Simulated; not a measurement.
# C: a line through an energy map

How does the energy of C (P6_3/mmc, No. 194; 12 atoms in the cell) vary with equal normal strain along x, y and z, at equal engineering shear yz, xz and xy = 3.7 %?

A COD entry behind a cell of this session may itself be a prediction, so a difference from it is no test against experiment.

Method: DFT LDA, scalar-relativistic, plane waves, PAW.

17 further runs of the same task are left out: 17 set aside as unsound or not needed.

### 1 The system as given

It takes space group P6_3/mmc (No. 194, hexagonal). The conventional cell has a = 2.492 Å, b = 2.492 Å, c = 12.292 Å, α = 90.00°, β = 90.00°, γ = 120.00°. C (site symmetry 3m) is surrounded by 4 C at 1.53 to 1.55 Å. Around C (site symmetry 3m) lie 4 C at 1.53 Å.

Coordinates:

```
CELL_PARAMETERS angstrom
2.49214 0.00000 0.00000
-1.24607 2.15826 0.00000
0.00000 0.00000 12.29180
ATOMIC_POSITIONS crystal
C 0.00000 0.00000 0.18686
C 0.00000 0.00000 0.68686
C 0.00000 0.00000 0.31314
C 0.00000 0.00000 0.81314
C 0.33333 0.66667 0.52077
C 0.66667 0.33333 0.02077
C 0.33333 0.66667 0.97923
C 0.66667 0.33333 0.47923
C 0.33333 0.66667 0.64506
C 0.66667 0.33333 0.14506
C 0.33333 0.66667 0.85494
C 0.66667 0.33333 0.35494
```

This cell was relaxed beforehand with the same method: volume 5.51 Å³/atom, gap on the mesh 4.51 eV.

### 2 What is varied

The energy is mapped over two homogeneous strains (x along [1 0 0], y along [1 2 0], z along [0 0 1] of the conventional cell).

- equal engineering shear yz, xz and xy: 7 values from −11.0 to 11.0 %
- equal normal strain along x, y and z: 7 values from −3 to 3 %

Nothing else is relaxed (fractional coordinates fixed). Energies count from the relaxed crystal. Points are written as (first, second).

### 3 The run at (3.7 %, −3 %)

File input.yaml:

```yaml
crystal:
  lattice:
    - [2.4173741068, 0.0457307369, 0.045730737]
    - [-1.1690830734, 2.0706420185, 0.0167386115]
    - [0.2255544527, 0.2255544527, 11.9230419131]
  atoms:
    - { symbol: C, position: [0.0, 0.0, 0.1868599868] }
    - { symbol: C, position: [0.0, 0.0, 0.6868599868] }
    - { symbol: C, position: [0.0, 0.0, 0.3131400132] }
    - { symbol: C, position: [0.0, 0.0, 0.8131400132] }
    - { symbol: C, position: [0.3333333333, 0.6666666667, 0.5207718743] }
    - { symbol: C, position: [0.6666666667, 0.3333333333, 0.0207718743] }
    - { symbol: C, position: [0.3333333333, 0.6666666667, 0.9792281257] }
    - { symbol: C, position: [0.6666666667, 0.3333333333, 0.4792281257] }
    - { symbol: C, position: [0.3333333333, 0.6666666667, 0.6450609412] }
    - { symbol: C, position: [0.6666666667, 0.3333333333, 0.1450609412] }
    - { symbol: C, position: [0.3333333333, 0.6666666667, 0.8549390588] }
    - { symbol: C, position: [0.6666666667, 0.3333333333, 0.3549390588] }
basis:
  ecutwfc: 520.0
kpoints:
  mp_grid: { grid: [12, 12, 2] }
hamiltonian:
  xc: lda
  pseudopotentials: { kind: paw, paw: { folder: soft_1 } }
scf:
  occupations: { method: gaussian, width: 0.05 }
output:
  forces: true
  stress: true
  eigenvalues: true
```

Command:

```sh
$ dft run input.yaml --threads 2 --pin off --max-ram 4096MiB --backend cpu --events-out ev --progress --plain --runs-dir out
```

The log of the run, shortened:

```text
Warning: <dir> the record states the generating functional pbe (its physics header spells it `PBE`), which answers neither for hamiltonian.xc's functional nor for the lda family's — results may be inconsistent (PPs are generated against a specific XC)
Warning: RAYON_NUM_THREADS=2 ignored (pool sized by the plan → 2); use --threads N
[...]
Pseudopotentials: kind: paw
Pseudopotential: C, paw, valence charge 4, recommended cutoff 420 eV (normal), <dir>
Functional definition: SPW92
[...]
Crystal: 12 atoms, lattice volume = 60.276 Å³
Basis set: ecut = 520 eV, 1645 PW (Γ)
Bands: 36, of which v1, the nominal top of the filled ones, is band 24 counted from 1 (23 counted from 0)
Symmetry: 2 space group operations
Space group: P-1 (ITA 2), of the structure as read, at distance tolerance 3.9e-5 Å
k-points: 148 of 288
[...]
SCF iter   1: F=—  HF=-2920.086561 eV  |F-HF|=—  |Δ(HF+E_count)|=         —  Δρ=1.72e-1  dr2=1.24e1  ethr=3.10e-3  ⟨swp⟩=6.2  Hψ=24912  notcnv=0  defer=95
[...]
SCF iter   7: F=-2914.541728 eV  HF=-2914.541728 eV  |F-HF|=5.50e-9  |Δ(HF+E_count)|=   9.33e-8  Δρ=4.74e-6  dr2=8.30e-9  ethr=2.08e-10  ⟨swp⟩=11.2  Hψ=22894  notcnv=0
[...]
SCF converged after 7 iterations
Free energy (F): -2914.541728 eV
[...]
E sigma→0 (E₀):  -2914.541728 eV
Fermi energy:    17.673021 eV
[...]
--- Forces (eV/Å), atoms counted from 1 ---
  atom   1  C      0.03442311    -0.28270205     0.09158885
  atom   2  C     -0.53574995    -0.20679059     0.19001695
  atom   3  C      0.53574995     0.20679059    -0.19001695
  atom   4  C     -0.03442311     0.28270205    -0.09158885
  atom   5  C     -0.47968430    -0.14636586     0.10079470
  atom   6  C      0.09935367    -0.22197659     0.02100017
  atom   7  C     -0.09935367     0.22197659    -0.02100017
  atom   8  C      0.47968430     0.14636586    -0.10079470
[...]
--- Stress (GPa, compression-positive) ---
       52.043184     -25.716744     -21.973569
      -25.716744      52.316717     -21.936973
      -21.973569     -21.936973      51.892117
  P = ⅓ Tr σ = 52.0840 GPa (520.840 kbar)
--- Band table (eV; the first three rows and the last of 148) ---
[...]
```

Wall time 21 s (2 threads of Arm Neoverse N1, shared host); peak memory 0.54 GiB.

On the map this point reads 113 meV/atom.

### 4 Point (3.7 %, −2 %)

Changes to input.yaml since step 3:

```diff
@@ -2,5 +2,5 @@
   lattice:
-    - [2.4173741068, 0.0457307369, 0.045730737]
-    - [-1.1690830734, 2.0706420185, 0.0167386115]
-    - [0.2255544527, 0.2255544527, 11.9230419131]
+    - [2.4422954894, 0.0457307369, 0.045730737]
+    - [-1.1815437647, 2.0922245689, 0.0167386115]
+    - [0.2255544527, 0.2255544527, 12.045959871]
   atoms:
```

Command:

```sh
$ dft run input.yaml --threads 2 --pin off --max-ram 4096MiB --backend cpu --events-out ev --progress --plain --runs-dir out
```

The log of the run, shortened:

```text
Warning: <dir> the record states the generating functional pbe (its physics header spells it `PBE`), which answers neither for hamiltonian.xc's functional nor for the lda family's — results may be inconsistent (PPs are generated against a specific XC)
Warning: RAYON_NUM_THREADS=2 ignored (pool sized by the plan → 2); use --threads N
[...]
Pseudopotentials: kind: paw
Pseudopotential: C, paw, valence charge 4, recommended cutoff 420 eV (normal), <dir>
Functional definition: SPW92
[...]
Crystal: 12 atoms, lattice volume = 62.161 Å³
Basis set: ecut = 520 eV, 1685 PW (Γ)
Bands: 36, of which v1, the nominal top of the filled ones, is band 24 counted from 1 (23 counted from 0)
Symmetry: 2 space group operations
Space group: P-1 (ITA 2), of the structure as read, at distance tolerance 4.0e-5 Å
k-points: 148 of 288
[...]
SCF iter   1: F=—  HF=-2920.194374 eV  |F-HF|=—  |Δ(HF+E_count)|=         —  Δρ=1.63e-1  dr2=1.16e1  ethr=3.10e-3  ⟨swp⟩=6.1  Hψ=24539  notcnv=0  defer=90
[...]
SCF iter   7: F=-2915.050401 eV  HF=-2915.050401 eV  |F-HF|=5.13e-9  |Δ(HF+E_count)|=   9.82e-8  Δρ=4.28e-6  dr2=7.44e-9  ethr=2.08e-10  ⟨swp⟩=11.2  Hψ=22617  notcnv=0
[...]
SCF converged after 7 iterations
Free energy (F): -2915.050401 eV
[...]
E sigma→0 (E₀):  -2915.050401 eV
Fermi energy:    17.034706 eV
[...]
--- Forces (eV/Å), atoms counted from 1 ---
  atom   1  C      0.01736310    -0.23377012     0.06220289
  atom   2  C     -0.42464096    -0.16261616     0.15453379
  atom   3  C      0.42464096     0.16261616    -0.15453379
  atom   4  C     -0.01736310     0.23377012    -0.06220289
  atom   5  C     -0.37179098    -0.10517186     0.09180493
  atom   6  C      0.07953230    -0.17606187     0.01707485
  atom   7  C     -0.07953230     0.17606187    -0.01707485
  atom   8  C      0.37179098     0.10517186    -0.09180493
[...]
--- Stress (GPa, compression-positive) ---
       33.108228     -23.916981     -20.742849
      -23.916981      33.401110     -20.708635
      -20.742849     -20.708635      32.960665
  P = ⅓ Tr σ = 33.1567 GPa (331.567 kbar)
--- Band table (eV; the first three rows and the last of 148) ---
[...]
```

Wall time 21 s (2 threads of Arm Neoverse N1, shared host); peak memory 0.55 GiB.

That is 71 meV/atom from the zero.

### 5 Grid point (3.7 %, −1 %)

Changes to input.yaml since step 4:

```diff
@@ -2,5 +2,5 @@
   lattice:
-    - [2.4422954894, 0.0457307369, 0.045730737]
-    - [-1.1815437647, 2.0922245689, 0.0167386115]
-    - [0.2255544527, 0.2255544527, 12.045959871]
+    - [2.4672168719, 0.0457307369, 0.045730737]
+    - [-1.194004456, 2.1138071193, 0.0167386115]
+    - [0.2255544527, 0.2255544527, 12.1688778288]
   atoms:
```

Command:

```sh
$ dft run input.yaml --threads 2 --pin off --max-ram 4096MiB --backend cpu --events-out ev --progress --plain --runs-dir out
```

The log of the run, shortened:

```text
Warning: <dir> the record states the generating functional pbe (its physics header spells it `PBE`), which answers neither for hamiltonian.xc's functional nor for the lda family's — results may be inconsistent (PPs are generated against a specific XC)
Warning: RAYON_NUM_THREADS=2 ignored (pool sized by the plan → 2); use --threads N
[...]
Pseudopotentials: kind: paw
Pseudopotential: C, paw, valence charge 4, recommended cutoff 420 eV (normal), <dir>
Functional definition: SPW92
[...]
Crystal: 12 atoms, lattice volume = 64.085 Å³
Basis set: ecut = 520 eV, 1737 PW (Γ)
Bands: 36, of which v1, the nominal top of the filled ones, is band 24 counted from 1 (23 counted from 0)
Symmetry: 2 space group operations
Space group: P-1 (ITA 2), of the structure as read, at distance tolerance 4.0e-5 Å
k-points: 148 of 288
[...]
SCF iter   1: F=—  HF=-2920.116551 eV  |F-HF|=—  |Δ(HF+E_count)|=         —  Δρ=1.55e-1  dr2=1.09e1  ethr=3.10e-3  ⟨swp⟩=6.2  Hψ=24530  notcnv=0  defer=87
[...]
SCF iter   7: F=-2915.354153 eV  HF=-2915.354153 eV  |F-HF|=4.00e-9  |Δ(HF+E_count)|=   1.03e-7  Δρ=3.73e-6  dr2=5.82e-9  ethr=2.08e-10  ⟨swp⟩=11.4  Hψ=22537  notcnv=0
[...]
SCF converged after 7 iterations
Free energy (F): -2915.354153 eV
[...]
E sigma→0 (E₀):  -2915.354153 eV
Fermi energy:    16.414430 eV
[...]
--- Forces (eV/Å), atoms counted from 1 ---
  atom   1  C      0.00178488    -0.18870535     0.03462427
  atom   2  C     -0.32249233    -0.12198756     0.12126418
  atom   3  C      0.32249233     0.12198756    -0.12126418
  atom   4  C     -0.00178488     0.18870535    -0.03462427
  atom   5  C     -0.27267557    -0.06736361     0.08334151
  atom   6  C      0.06132954    -0.13385400     0.01333177
  atom   7  C     -0.06132954     0.13385400    -0.01333177
  atom   8  C      0.27267557     0.06736361    -0.08334151
[...]
--- Stress (GPa, compression-positive) ---
       16.224267     -22.250607     -19.585414
      -22.250607      16.532345     -19.553467
      -19.585414     -19.553467      16.080396
  P = ⅓ Tr σ = 16.2790 GPa (162.790 kbar)
--- Band table (eV; the first three rows and the last of 148) ---
[...]
```

It took 23 s on 2 threads of Arm Neoverse N1, shared host; peak memory 0.56 GiB.

On the map this point reads 46 meV/atom.

### 6 Point (3.7 %, 1 %)

Changes to input.yaml since step 5:

```diff
@@ -2,5 +2,5 @@
   lattice:
-    - [2.4672168719, 0.0457307369, 0.045730737]
-    - [-1.194004456, 2.1138071193, 0.0167386115]
-    - [0.2255544527, 0.2255544527, 12.1688778288]
+    - [2.517059637, 0.0457307369, 0.045730737]
+    - [-1.2189258385, 2.15697222, 0.0167386115]
+    - [0.2255544527, 0.2255544527, 12.4147137446]
   atoms:
```

Command:

```sh
$ dft run input.yaml --threads 2 --pin off --max-ram 4096MiB --backend cpu --events-out ev --progress --plain --runs-dir out
```

The log of the run, shortened:

```text
[...]
SCF converged after 7 iterations
Free energy (F): -2915.407134 eV
[...]
E sigma→0 (E₀):  -2915.407134 eV
Fermi energy:    15.232377 eV
[...]
--- Forces (eV/Å), atoms counted from 1 ---
  atom   1  C     -0.02533629    -0.10915109    -0.01547948
  atom   2  C     -0.14268563    -0.05042503     0.06088417
  atom   3  C      0.14268563     0.05042503    -0.06088417
  atom   4  C      0.02533629     0.10915109     0.01547948
  atom   5  C     -0.09844216    -0.00099386     0.06789100
  atom   6  C      0.02933879    -0.05958337     0.00636028
  atom   7  C     -0.02933879     0.05958337    -0.00636028
  atom   8  C      0.09844216     0.00099386    -0.06789100
[...]
--- Stress (GPa, compression-positive) ---
      -12.133540     -19.275954     -17.471200
      -19.275954     -11.805291     -17.443366
      -17.471200     -17.443366     -12.267038
  P = ⅓ Tr σ = -12.0686 GPa (-120.686 kbar)
--- Band table (eV; the first three rows and the last of 148) ---
[...]
```

Wall time 25 s (2 threads of Arm Neoverse N1, shared host); peak memory 0.58 GiB.

That is 41 meV/atom from the zero.

### 7 Point (3.7 %, 2 %)

Changes to input.yaml since step 6:

```diff
@@ -2,5 +2,5 @@
   lattice:
-    - [2.517059637, 0.0457307369, 0.045730737]
-    - [-1.2189258385, 2.15697222, 0.0167386115]
-    - [0.2255544527, 0.2255544527, 12.4147137446]
+    - [2.5419810196, 0.0457307369, 0.045730737]
+    - [-1.2313865298, 2.1785547704, 0.0167386115]
+    - [0.2255544527, 0.2255544527, 12.5376317024]
   atoms:
```

Command:

```sh
$ dft run input.yaml --threads 2 --pin off --max-ram 4096MiB --backend cpu --events-out ev --progress --plain --runs-dir out
```

The log of the run, shortened:

```text
[...]
SCF converged after 7 iterations
Free energy (F): -2915.184187 eV
[...]
E sigma→0 (E₀):  -2915.184187 eV
Fermi energy:    14.668981 eV
[...]
--- Forces (eV/Å), atoms counted from 1 ---
  atom   1  C     -0.03706848    -0.07418710    -0.03817151
  atom   2  C     -0.06391398    -0.01905123     0.03356010
  atom   3  C      0.06391398     0.01905123    -0.03356010
  atom   4  C      0.03706848     0.07418710     0.03817151
  atom   5  C     -0.02223413     0.02798874     0.06085103
  atom   6  C      0.01535315    -0.02706102     0.00311744
  atom   7  C     -0.01535315     0.02706102    -0.00311744
  atom   8  C      0.02223413    -0.02798874    -0.06085103
[...]
--- Stress (GPa, compression-positive) ---
      -23.935145     -17.948877     -16.505726
      -17.948877     -23.600982     -16.479732
      -16.505726     -16.479732     -24.061855
  P = ⅓ Tr σ = -23.8660 GPa (-238.660 kbar)
--- Band table (eV; the first three rows and the last of 148) ---
[...]
```

Run time: 25 s. Hardware: 2 threads of Arm Neoverse N1, shared host; peak memory 0.58 GiB.

On the map this point reads 60 meV/atom.

### 8 Grid point (3.7 %, 3 %)

Changes to input.yaml since step 7:

```diff
@@ -2,5 +2,5 @@
   lattice:
-    - [2.5419810196, 0.0457307369, 0.045730737]
-    - [-1.2313865298, 2.1785547704, 0.0167386115]
-    - [0.2255544527, 0.2255544527, 12.5376317024]
+    - [2.5669024021, 0.0457307369, 0.045730737]
+    - [-1.2438472211, 2.2001373208, 0.0167386115]
+    - [0.2255544527, 0.2255544527, 12.6605496603]
   atoms:
```

Command:

```sh
$ dft run input.yaml --threads 2 --pin off --max-ram 4096MiB --backend cpu --events-out ev --progress --plain --runs-dir out
```

The log of the run, shortened:

```text
[...]
SCF converged after 7 iterations
Free energy (F): -2914.812097 eV
[...]
E sigma→0 (E₀):  -2914.812097 eV
Fermi energy:    14.122991 eV
[...]
--- Forces (eV/Å), atoms counted from 1 ---
  atom   1  C     -0.04769615    -0.04214104    -0.05941216
  atom   2  C      0.00811744     0.00965545     0.00799685
  atom   3  C     -0.00811744    -0.00965545    -0.00799685
  atom   4  C      0.04769615     0.04214104     0.05941216
  atom   5  C      0.04737092     0.05442979     0.05423613
  atom   6  C      0.00257750     0.00266615     0.00003033
  atom   7  C     -0.00257750    -0.00266615    -0.00003033
  atom   8  C     -0.04737092    -0.05442979    -0.05423613
[...]
--- Stress (GPa, compression-positive) ---
      -34.345255     -16.717200     -15.596016
      -16.717200     -34.007635     -15.571703
      -15.596016     -15.571703     -34.464223
  P = ⅓ Tr σ = -34.2724 GPa (-342.724 kbar)
--- Band table (eV; the first three rows and the last of 148) ---
[...]
```

Wall time 26 s (2 threads of Arm Neoverse N1, shared host); peak memory 0.59 GiB.

That is 91 meV/atom from the zero.

### 9 The line in numbers

| equal normal strain along x, y and z (%) | step | energy (meV/atom) | slope (meV/atom per %) | pressure (GPa) | band gap on the k-mesh (eV) | largest force on an atom (eV/Å) |
| --- | --- | --- | --- | --- | --- | --- |
| −3 | 3 | 113 | −51 | 52 | 4.00 | 0.60 |
| −2 | 4 | 71 | −34 | 33 | 3.95 | 0.48 |
| −1 | 5 | 46 | −17 | 16 | 3.90 | 0.36 |
| 0 | – | 36 | −2 | 1 | 3.84 | 0.26 |
| 1 | 6 | 41 | 12 | −12 | 3.79 | 0.16 |
| 2 | 7 | 60 | 25 | −24 | 3.73 | 0.09 |
| 3 | 8 | 91 | 37 | −34 | 3.68 | 0.09 |

Energies count from the relaxed crystal. Rows without a step come from runs not printed here or follow by symmetry. Slopes come from the forces (and the stress, where the cell changes), not from differences of energies.

Along the line the energy is lowest at 0 %, 36 meV/atom from the zero. A fit to energies and slopes at the lowest point and its two neighbours puts the minimum at 0.1 %, with a curvature of about 14 meV/atom per %². Divided by the reference volume, that is a stiffness of about 4200 GPa for this pattern of strain, with the ions clamped. The well is lopsided: two grid steps out, the energy rises by 35 meV/atom towards smaller values and 24 meV/atom towards larger ones. The highest point computed, at −3 %, lies 77 meV/atom above the lowest. This is one cut through a surface in two coordinates; the map's lowest point lies off it. A rigid map gives upper bounds: relaxing the other coordinates can only lower a point.

The gaps are Kohn-Sham values of a semilocal functional, not quasiparticle or optical gaps. Such gaps usually fall short of the measured ones.
